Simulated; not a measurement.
# C₃H₈BGaO: one molecule under many settings

How do the results and run time of C₃H₈BGaO respond when the settings are drawn wide?

Computed with an electronic-structure code, Gaussian basis. Level: the settings change from run to run.

### 1 The relaxed structure

The structure was relaxed beforehand with PBE0-D4 in a triple-zeta def2 set.

14 atoms, charge 0, spin multiplicity 1.

Atoms are counted from 1 here; the program's logs count them from 0.

Bond lengths: C1–C2 1.524 Å, C1–H7 1.093 Å, C1–H8 1.093 Å, C1–H9 1.093 Å, C2–B3 1.615 Å, C2–H10 1.095 Å, C2–H11 1.095 Å, B3–Ga4 2.126 Å, B3–C5 1.482 Å, B3–H14 1.221 Å, Ga4–H12 1.575 Å, Ga4–H13 1.577 Å, C5–O6 1.140 Å. Angles: C2–C1–H7 111.5°, C2–C1–H8 111.1°, C2–C1–H9 111.6°, H7–C1–H8 107.6°, H7–C1–H9 107.6°, H8–C1–H9 107.3°, C1–C2–B3 112.5°, C1–C2–H10 109.0°, C1–C2–H11 109.4°, B3–C2–H10 109.0°, B3–C2–H11 110.9°, H10–C2–H11 105.8°, C2–B3–Ga4 119.6°, C2–B3–C5 118.4°, C2–B3–H14 118.8°, Ga4–B3–C5 97.2°, Ga4–B3–H14 93.5°, C5–B3–H14 104.6° and more.

Coordinates:

```xyz
14
C3H8BGaO
C    -1.3334    0.0450   -1.3475
C    -0.6003    0.9509   -0.3659
B     0.7672    0.2887    0.1815
Ga    0.7027   -1.5937    1.1679
C     1.5381    1.0157    1.2184
O     2.1233    1.5182    2.0577
H    -2.2398    0.5211   -1.7309
H    -0.7002   -0.1993   -2.2048
H    -1.6273   -0.8991   -0.8820
H    -0.3646    1.8983   -0.8624
H    -1.2689    1.2062    0.4627
H    -0.4794   -2.5797    0.8347
H     1.8752   -2.0937    2.0960
H     1.6073   -0.0787   -0.6255
```

### 2 wB97X-V/aug-cc-pVTZ

Set apart from the defaults: relativity set to none, the search for lower states set to full.

The input, in.yaml:

```yaml
crystal:
  periodic: [false, false, false]
  atoms:
    - {symbol: C, position_ang: [-1.333367, 0.045028, -1.347512]}
    - {symbol: C, position_ang: [-0.600314, 0.950942, -0.365889]}
    - {symbol: B, position_ang: [0.767219, 0.288731, 0.181493]}
    - {symbol: Ga, position_ang: [0.702749, -1.593671, 1.167894]}
    - {symbol: C, position_ang: [1.538079, 1.015667, 1.218380]}
    - {symbol: O, position_ang: [2.123287, 1.518187, 2.057713]}
    - {symbol: H, position_ang: [-2.239821, 0.521111, -1.730873]}
    - {symbol: H, position_ang: [-0.700163, -0.199315, -2.204793]}
    - {symbol: H, position_ang: [-1.627329, -0.899055, -0.881980]}
    - {symbol: H, position_ang: [-0.364591, 1.898317, -0.862384]}
    - {symbol: H, position_ang: [-1.268876, 1.206192, 0.462699]}
    - {symbol: H, position_ang: [-0.479444, -2.579741, 0.834742]}
    - {symbol: H, position_ang: [1.875223, -2.093678, 2.095963]}
    - {symbol: H, position_ang: [1.607337, -0.078712, -0.625453]}
basis:
  gaussian: {orbitals: aug-cc-pVTZ}
hamiltonian: {xc: {name: wB97X-V}, pseudopotentials: {relativity: none}}
scf: {lower_state_search: full}
```

Run with:

```
dft run in.yaml --threads 2 --pin off --events-out ev --progress --plain --max-ram 32768MiB --backend cuda --devices 0, --max-vram 18GiB
```

What it wrote:

```text
Functional definition: wB97X-V
  name "wB97X-V"
  cite "Mardirossian & Head-Gordon, Phys. Chem. Chem. Phys. 16, 9904 (2014) doi:10.1039/C3CP54374A"
  cite "Becke, J. Chem. Phys. 107, 8554 (1997) doi:10.1063/1.475007"
  cite "Vydrov & Van Voorhis, J. Chem. Phys. 133, 244103 (2010) doi:10.1063/1.3521275"
  parameter omega = 0.3/bohr
  parameter cx = 0.167
  parameter cx1 = 0.603
  parameter cx2 = 1.194
  parameter css0 = 0.556
  parameter css1 = -0.257
  parameter cos0 = 1.219
  parameter cos1 = -1.850
  parameter b = 6.0
  parameter c = 0.01
  exchange = spin_sum(e_x_unif_sr(omega)*poly(b97_u_x, 1 - cx, cx1, cx2)) + cx*exact_x_sr(omega) + exact_x_lr(omega)
  correlation = spin_sum(e_c_pw_same_spin*poly(b97_u_same, css0, css1))
      + integral(e_c_pw_opposite_spin*poly(b97_u_opposite, cos0, cos1)) + vv10(b, c)
2036 factors; their error is unknown
767 factors; integrals over basis functions are off by at most 1.6e-5 eV
mean field evaluation 1: about -58332.0087 eV, gradient 5.5e1 eV
mean field evaluation 2: about -58334.4489 eV, gradient 4.7e1 eV
mean field evaluation 4: about -58338.7130 eV, gradient 4.2e0 eV
mean field evaluation 8: about -58338.7523 eV, gradient 4.1e-2 eV
mean field evaluation 16: about -58338.8804 eV, gradient 2.6e-4 eV
mean field -58338.88036775 eV, -2143.9143100013 hartree, gradient 5.0e-5 eV, S^2 0.000000; 0 other end points of the search recorded, 0 dependent functions left out
reference -58338.88036410 eV, -2143.9143098675 hartree; 35, 35 occupied and 438, 438 virtual orbitals, 2036 factors
Total energy: -58338.88036410 eV, -2143.9143098675 hartree
```

It took 7.5 s on 1 × H100 (card shared with other runs) with 2 threads of AMD EPYC 7R13, shared host; peak host memory 1.1 GiB.

### 3 CCSD/def2-TZVPP

Options: charge -1, multiplicity 2, restricted open-shell orbitals, atoms shaken by 0.03 Å, correlated electrons set to outside_noble_gas, high accuracy, the search for lower states set to off.

The input, in.yaml:

```yaml
crystal:
  periodic: [false, false, false]
  atoms:
    - {symbol: C, position_ang: [-1.285185, 0.081909, -1.350251]}
    - {symbol: C, position_ang: [-0.584855, 0.918309, -0.306585]}
    - {symbol: B, position_ang: [0.782097, 0.303785, 0.144790]}
    - {symbol: Ga, position_ang: [0.691089, -1.595188, 1.186842]}
    - {symbol: C, position_ang: [1.574890, 1.022119, 1.231073]}
    - {symbol: O, position_ang: [2.134109, 1.514991, 2.040471]}
    - {symbol: H, position_ang: [-2.220863, 0.490382, -1.749349]}
    - {symbol: H, position_ang: [-0.733671, -0.224113, -2.192329]}
    - {symbol: H, position_ang: [-1.592756, -0.885130, -0.884683]}
    - {symbol: H, position_ang: [-0.335669, 1.925908, -0.862263]}
    - {symbol: H, position_ang: [-1.266355, 1.174469, 0.473182]}
    - {symbol: H, position_ang: [-0.460527, -2.571919, 0.834983]}
    - {symbol: H, position_ang: [1.870148, -2.107685, 2.084261]}
    - {symbol: H, position_ang: [1.587198, -0.031499, -0.646237]}
basis:
  gaussian: {orbitals: def2-TZVPP}
total_charge: -1
magnetization: {spin_polarized: false, initial_magnetization: 1}
hamiltonian: {xc: {name: HF}}
correlation: {method: ccsd, electrons: outside_noble_gas}
accuracy: high
scf: {lower_state_search: off}
```

Same command.

What it wrote, cut to the lines that bear on the results:

```text
Functional definition: HF
  name "HF"
  cite "Fock, Z. Phys. 61, 126 (1930) doi:10.1007/BF01340294"
  parent pbe
[...]
5496 factors; integrals over basis functions are off by at most 4.0e-8 eV
[...]
mean field -58261.64854433 eV, -2141.0760928402 hartree, gradient 2.4e-8 eV, S^2 0.750000; 0 other end points of the search recorded, 0 dependent functions left out
19 core orbitals not correlated, not the lowest: weight in the atoms' cores, before any rotation towards them, 0.997 or more for the frozen orbitals, at most 0.001 for the correlated occupied ones
reference -58261.64854433 eV, -2141.0760928402 hartree; 17, 16 occupied and 279, 280 virtual orbitals, 5496 factors
second order -25.59653534 eV of doubles, -0.03595633 eV of singles
cycle   1  -26.04034622 eV  change   -4.1e-1 eV  update   1.3e-1
[...]
cycle  29  -26.91436620 eV  change   -1.1e-9 eV  update   3.0e-9
Total energy: -58288.56291052 eV, -2142.0651775548 hartree
Checks for a lower state left out: stability, starts, cluster_reference, orbital_swaps, neighbouring_geometries, increment
```

Run time: 2.8 min. Hardware: 1 × H100 (card shared with other runs) with 2 threads of AMD EPYC 7R13, shared host; peak host memory 2.5 GiB.

T1 0.017.

### 4 RPBE/aug-pcseg-2

This run has a point charge of 0.50 e beside it.

The input, in.yaml:

```yaml
crystal:
  periodic: [false, false, false]
  atoms:
    - {symbol: C, position_ang: [-1.333367, 0.045028, -1.347512]}
    - {symbol: C, position_ang: [-0.600314, 0.950942, -0.365889]}
    - {symbol: B, position_ang: [0.767219, 0.288731, 0.181493]}
    - {symbol: Ga, position_ang: [0.702749, -1.593671, 1.167894]}
    - {symbol: C, position_ang: [1.538079, 1.015667, 1.218380]}
    - {symbol: O, position_ang: [2.123287, 1.518187, 2.057713]}
    - {symbol: H, position_ang: [-2.239821, 0.521111, -1.730873]}
    - {symbol: H, position_ang: [-0.700163, -0.199315, -2.204793]}
    - {symbol: H, position_ang: [-1.627329, -0.899055, -0.881980]}
    - {symbol: H, position_ang: [-0.364591, 1.898317, -0.862384]}
    - {symbol: H, position_ang: [-1.268876, 1.206192, 0.462699]}
    - {symbol: H, position_ang: [-0.479444, -2.579741, 0.834742]}
    - {symbol: H, position_ang: [1.875223, -2.093678, 2.095963]}
    - {symbol: H, position_ang: [1.607337, -0.078712, -0.625453]}
basis:
  gaussian: {orbitals: aug-pcseg-2, point_charges: [{charge: 0.50, position_ang: [5.597, 0.768, -0.265]}]}
hamiltonian: {xc: {name: RPBE}}
output: {forces: true}
```

The command is unchanged.

What it wrote, cut to the lines that bear on the results:

```text
Functional definition: RPBE
  name "RPBE"
  cite "Hammer, Hansen & Nørskov, Phys. Rev. B 59, 7413 (1999) doi:10.1103/PhysRevB.59.7413"
  cite "Perdew, Burke & Ernzerhof, Phys. Rev. Lett. 77, 3865 (1996) doi:10.1103/PhysRevLett.77.3865"
[...]
1935 factors; their error is unknown
[...]
mean field -58344.17413576 eV, -2144.1088523875 hartree, gradient 5.5e-5 eV, S^2 0.000000; 0 other end points of the search recorded, 0 dependent functions left out
[...]
reference -58344.17421714 eV, -2144.1088553783 hartree; 35, 35 occupied and 438, 438 virtual orbitals, 1935 factors
Total energy: -58344.17421714 eV, -2144.1088553783 hartree
Atom 0 at    -1.333367     0.045028    -1.347512 Å, force    -0.126703    -0.150660    -0.155385 eV/Å
Atom 1 at    -0.600314     0.950942    -0.365889 Å, force    -0.057394     0.144420     0.021737 eV/Å
[...]
Atom 4 at     1.538079     1.015667     1.218380 Å, force    -1.119157    -0.923406    -1.576850 eV/Å
Atom 5 at     2.123287     1.518187     2.057713 Å, force     1.295689     1.102938     1.808512 eV/Å
Atom 6 at    -2.239821     0.521111    -1.730873 Å, force    -0.200627     0.101861    -0.084801 eV/Å
Atom 7 at    -0.700163    -0.199315    -2.204793 Å, force     0.112107    -0.063077    -0.218534 eV/Å
Atom 8 at    -1.627329    -0.899055    -0.881980 Å, force    -0.093847    -0.191565     0.059955 eV/Å
Atom 9 at    -0.364591     1.898317    -0.862384 Å, force     0.061801     0.229457    -0.089784 eV/Å
Atom 10 at    -1.268876     1.206192     0.462699 Å, force    -0.121847     0.070299     0.192419 eV/Å
Atom 11 at    -0.479444    -2.579741     0.834742 Å, force    -0.076394    -0.063420    -0.021055 eV/Å
Atom 12 at     1.875223    -2.093678     2.095963 Å, force     0.164499    -0.026816     0.076838 eV/Å
Atom 13 at     1.607337    -0.078712    -0.625453 Å, force     0.123806    -0.074806    -0.181080 eV/Å
Dipole moment:    -0.249522     0.033415    -0.020144 e Å
```

Run time: 8.5 s. Hardware: 1 × H100 (card shared with other runs) with 2 threads of AMD EPYC 7R13, shared host; peak host memory 1.1 GiB.

Largest force 2.483 eV/Å, dipole 1.21 D.

### 5 BLYP/aug-pcseg-2

This run has atoms shaken by 0.15 Å, D4 dispersion, high accuracy, the search for lower states set to full.

The input, in.yaml:

```yaml
crystal:
  periodic: [false, false, false]
  atoms:
    - {symbol: C, position_ang: [-1.424197, 0.024187, -1.210678]}
    - {symbol: C, position_ang: [-0.608108, 0.836767, -0.589607]}
    - {symbol: B, position_ang: [0.719258, 0.281195, 0.344483]}
    - {symbol: Ga, position_ang: [0.268117, -1.641214, 1.210670]}
    - {symbol: C, position_ang: [1.431287, 1.201647, 0.931006]}
    - {symbol: O, position_ang: [2.331438, 1.579224, 2.153480]}
    - {symbol: H, position_ang: [-2.224981, 0.540706, -1.792983]}
    - {symbol: H, position_ang: [-0.529595, -0.068582, -2.143155]}
    - {symbol: H, position_ang: [-1.629700, -0.871148, -0.380891]}
    - {symbol: H, position_ang: [-0.399119, 1.914702, -0.721216]}
    - {symbol: H, position_ang: [-1.156680, 0.895730, 0.562753]}
    - {symbol: H, position_ang: [-0.537488, -2.521562, 0.758476]}
    - {symbol: H, position_ang: [1.897253, -1.925462, 2.173082]}
    - {symbol: H, position_ang: [1.749747, 0.194240, -0.512477]}
basis:
  gaussian: {orbitals: aug-pcseg-2}
hamiltonian: {xc: {name: BLYP}, dispersion: d4}
accuracy: high
scf: {lower_state_search: full}
```

Same command.

What it wrote:

```text
Functional definition: BLYP
  name "BLYP"
  cite "Becke, Phys. Rev. A 38, 3098 (1988) doi:10.1103/PhysRevA.38.3098"
  cite "Lee, Yang & Parr, Phys. Rev. B 37, 785 (1988) doi:10.1103/PhysRevB.37.785"
  parameter beta = 0.0042
  parameter a = 0.04918
  parameter b = 0.132
  parameter c = 0.2533
  parameter d = 0.349
  exchange = b88_x(beta = beta)
  correlation = lyp_c(a = a, b = b, c = c, d = d)
6955 factors; integrals over basis functions are off by at most 4.4e-9 eV
mean field evaluation 1: about -58309.9067 eV, gradient 1.0e2 eV
mean field evaluation 2: about -58309.9040 eV, gradient 1.0e2 eV
mean field evaluation 4: about -58294.1677 eV, gradient 9.2e1 eV
mean field evaluation 8: about -58324.1651 eV, gradient 7.4e1 eV
mean field evaluation 16: about -58335.7655 eV, gradient 3.5e-7 eV
mean field -58335.76551819 eV, -2143.7998413914 hartree, gradient 1.8e-8 eV, S^2 0.000000; 0 other end points of the search recorded, 0 dependent functions left out
reference -58335.76559191 eV, -2143.7998441005 hartree; 35, 35 occupied and 438, 438 virtual orbitals, 6955 factors
Total energy: -58336.49713902 eV, -2143.8267279609 hartree
```

It took 23 s on 1 × H100 (card shared with other runs) with 2 threads of AMD EPYC 7R13, shared host; peak host memory 1.8 GiB.

(Continued in part 2 of 2.)
